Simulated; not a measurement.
# ScZn: convergence with k mesh

ScZn:

```xyz
2
Lattice="3.3500 0.0000 0.0000 0.0000 3.3500 0.0000 0.0000 0.0000 3.3500" Properties=species:S:1:pos:R:3 pbc="T T T"
Zn    1.6811    1.6304    1.6831
Sc   -0.0166    0.0260    0.0023
```

The cell isn't the ideal one: atoms moved at random, drawn with an rms of 0.05 Å.

- Program: an electronic-structure code
- Task: convergence study
- Functional: r2SCAN
- Potentials or basis: built-in PAW
- Cutoff: 500 eV (not typed: the program's choice for these potentials)
- k mesh: 3 × 3 × 3
- Occupations: cold, width 0.05 eV
- Spin: no spin polarisation

These are the settings of the first run; the series varies k mesh, with any setting tied to it.

Hardware: 2 threads of Intel(R) Xeon(R) Processor @ 2.50GHz (Skylake/Cascade Lake) (shared host).

**Question.** The values tried are 3 × 3 × 3, 4 × 4 × 4, 5 × 5 × 5, 6 × 6 × 6, 7 × 7 × 7, 9 × 9 × 9, 11 × 11 × 11, 13 × 13 × 13, loosest first. From which on does the largest force stay within 0.005 eV/Å of the tightest run that finished?

**Answer.** From 7 × 7 × 7 on.

```
      k mesh  energy less the tightest run, at zero smearing (meV/atom)  pressure (GPa)  largest force (eV/Å)  SCF cycles  CPU time (s)  peak memory (GiB)
   3 × 3 × 3                                                      61.82           -1.91                 0.297           8           7.9               0.39
   4 × 4 × 4                                                      83.04           -1.40                 0.271           7            12               0.42
   5 × 5 × 5                                                      10.43           -0.89                 0.267           7            18               0.45
   6 × 6 × 6                                                      -8.69           -1.27                 0.277           7            24               0.49
   7 × 7 × 7                                                      -3.15           -1.39                 0.288           7            38               0.53
   9 × 9 × 9                                                      -1.42           -1.25                 0.285           7            82               0.67
11 × 11 × 11                                                      -2.56           -1.27                 0.283           7           140               0.89
13 × 13 × 13                                                       0.00           -1.24                 0.284           7           230                1.2
```

Against the tightest run, the pressure stays within 0.1 GPa from 9 × 9 × 9 on. Not settled before the last step: the energy (to 1 meV/atom). Meshes of other sizes hit other points, so gaps and Fermi surfaces needn't settle smoothly. The tightest run that finished is the yardstick and may itself not be fully converged.

Caveat, for the tightest run too: the PAW data sets come from PBE, with cores solved anew for the run's functional, which leaves a small shift of forces and pressure.
